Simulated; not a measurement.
# Ionisation energy and size from Zr to Cd

How do ionisation energy and radius run along this set of elements? Each needs two runs, the species and its ion; the difference of their energies is the Δ-SCF value.

Method: scalar-relativistic Kohn-Sham, r2SCAN, spin-polarised, spherical densities, finite nucleus; open shells are filled with parallel spins first. Code: a radial shooting solver on a logarithmic mesh, Libxc functionals.

## 1. The atom as given

| Quantity | Value |
| --- | --- |
| species | Zr, Nb, Mo, Tc, Ru, Rh, Pd, Ag, Cd |
| runs | 18, each species and its next ion |

## 2. Zr, [Kr] 4d2 5s2

The run's settings:

```text
Z 40
configuration [Kr] 4d2 5s2
relativity scalar-relativistic
functional r2scan,r2scan
spin polarised
nucleus finite rms 4.2694 fm
c 137.035999084
```

## 3. Zr⁺, [Kr] 4d2 5s1

Changes since step 2:

```diff
@@ -1,3 +1,3 @@
 Z 40
-configuration [Kr] 4d2 5s2
+configuration [Kr] 4d2 5s1
 relativity scalar-relativistic
```

## 4. Nb, [Kr] 4d4 5s1

The run's settings:

```text
Z 41
configuration [Kr] 4d4 5s1
relativity scalar-relativistic
functional r2scan,r2scan
spin polarised
nucleus finite rms 4.324 fm
c 137.035999084
```

## 5. Nb⁺, [Kr] 4d4

Changes since step 4:

```diff
@@ -1,3 +1,3 @@
 Z 41
-configuration [Kr] 4d4 5s1
+configuration [Kr] 4d4
 relativity scalar-relativistic
```

## 6. Mo, [Kr] 4d5 5s1

The run's settings:

```text
Z 42
configuration [Kr] 4d5 5s1
relativity scalar-relativistic
functional r2scan,r2scan
spin polarised
nucleus finite rms 4.4091 fm
c 137.035999084
```

## 7. Mo⁺, [Kr] 4d5

Changes since step 6:

```diff
@@ -1,3 +1,3 @@
 Z 42
-configuration [Kr] 4d5 5s1
+configuration [Kr] 4d5
 relativity scalar-relativistic
```

## 8. Tc, [Kr] 4d5 5s2

The run's settings:

```text
Z 43
configuration [Kr] 4d5 5s2
relativity scalar-relativistic
functional r2scan,r2scan
spin polarised
nucleus finite rms 4.4112 fm
c 137.035999084
```

## 9. Tc⁺, [Kr] 4d5 5s1

Changes since step 8:

```diff
@@ -1,3 +1,3 @@
 Z 43
-configuration [Kr] 4d5 5s2
+configuration [Kr] 4d5 5s1
 relativity scalar-relativistic
```

## 10. Ru, [Kr] 4d7 5s1

The run's settings:

```text
Z 44
configuration [Kr] 4d7 5s1
relativity scalar-relativistic
functional r2scan,r2scan
spin polarised
nucleus finite rms 4.4809 fm
c 137.035999084
```

## 11. Ru⁺, [Kr] 4d7

Changes since step 10:

```diff
@@ -1,3 +1,3 @@
 Z 44
-configuration [Kr] 4d7 5s1
+configuration [Kr] 4d7
 relativity scalar-relativistic
```

## 12. Rh, [Kr] 4d8 5s1

The run's settings:

```text
Z 45
configuration [Kr] 4d8 5s1
relativity scalar-relativistic
functional r2scan,r2scan
spin polarised
nucleus finite rms 4.4945 fm
c 137.035999084
```

## 13. Rh⁺, [Kr] 4d8

Changes since step 12:

```diff
@@ -1,3 +1,3 @@
 Z 45
-configuration [Kr] 4d8 5s1
+configuration [Kr] 4d8
 relativity scalar-relativistic
```

## 14. Pd, [Kr] 4d10

The run's settings:

```text
Z 46
configuration [Kr] 4d10
relativity scalar-relativistic
functional r2scan,r2scan
spin polarised
nucleus finite rms 4.5318 fm
c 137.035999084
```

## 15. Pd⁺, [Kr] 4d9

Changes since step 14:

```diff
@@ -1,3 +1,3 @@
 Z 46
-configuration [Kr] 4d10
+configuration [Kr] 4d9
 relativity scalar-relativistic
```

## 16. Ag, [Kr] 4d10 5s1

The run's settings:

```text
Z 47
configuration [Kr] 4d10 5s1
relativity scalar-relativistic
functional r2scan,r2scan
spin polarised
nucleus finite rms 4.5454 fm
c 137.035999084
```

## 17. Ag⁺, [Kr] 4d10

Changes since step 16:

```diff
@@ -1,3 +1,3 @@
 Z 47
-configuration [Kr] 4d10 5s1
+configuration [Kr] 4d10
 relativity scalar-relativistic
```

## 18. Cd, [Kr] 4d10 5s2

The run's settings:

```text
Z 48
configuration [Kr] 4d10 5s2
relativity scalar-relativistic
functional r2scan,r2scan
spin polarised
nucleus finite rms 4.6087 fm
c 137.035999084
```

## 19. Cd⁺, [Kr] 4d10 5s1

Changes since step 18:

```diff
@@ -1,3 +1,3 @@
 Z 48
-configuration [Kr] 4d10 5s2
+configuration [Kr] 4d10 5s1
 relativity scalar-relativistic
```

Q: Predict the outcome of this session. Wanted: for each run, species; configuration; Δ-SCF; NIST; −ε(HOMO); its level; widest level; its <r>.

As calculated:

```
species  configuration  Δ-SCF (eV)     NIST (eV)  −ε(HOMO) (eV)  its level  widest level  its <r> (bohr)
     Zr   [Kr] 4d2 5s2       6.123  6.634 (exp.)          4.111         5s            5s            3.96
     Nb   [Kr] 4d4 5s1       7.181  6.759 (exp.)          3.851         4d            5s            3.56
     Mo   [Kr] 4d5 5s1       7.478  7.092 (exp.)          4.819         4d            5s            3.42
     Tc   [Kr] 4d5 5s2       6.543  7.119 (exp.)          4.344         5s            5s            3.65
     Ru   [Kr] 4d7 5s1       7.703  7.361 (exp.)          3.457         4d            5s            3.25
     Rh   [Kr] 4d8 5s1       7.740  7.459 (exp.)          4.831         4d            5s            3.20
     Pd      [Kr] 4d10       8.926  8.337 (exp.)          4.022         4d            4d            1.58
     Ag  [Kr] 4d10 5s1       7.791  7.576 (exp.)          4.961         5s            5s            3.13
     Cd  [Kr] 4d10 5s2       8.856  8.994 (exp.)          5.849         5s            5s            2.89
```

**Reading.** Reference values: NIST Atomic Spectra Database (exp. measured, semi-emp. semi-empirical, theory a theoretical value adopted there). By these runs, which need not match the measured order, Pd holds its electron most tightly (8.926 eV) and Zr least (6.123 eV); the widest outer orbital is the 5s of Zr. The Δ-SCF values miss the measured or semi-empirical entries by +1.4 % in the signed mean; the largest miss is -8.1 % (Tc). For Nb, Mo, Ru, Rh the highest level isn't the widest one, so −ε(HOMO) and <r> belong to different orbitals, and Δ-SCF follows the ion's typed configuration. Open shells are spherical and high-spin; term and fine-structure splittings are not resolved.

**Sources of the measured values.**

NIST Atomic Spectra Database reports: ionisation energy of Zr 6.63413 eV; ionisation energy of Nb 6.75885 eV; ionisation energy of Mo 7.09243 eV; ionisation energy of Tc 7.11938 eV; ionisation energy of Ru 7.3605 eV; ionisation energy of Rh 7.4589 eV; ionisation energy of Pd 8.33684 eV; ionisation energy of Ag 7.57623 eV.

Timing: 18 timed runs behind this took 0.22 to 0.3 s of wall time each (median 0.24 s), on one thread (processor not recorded).
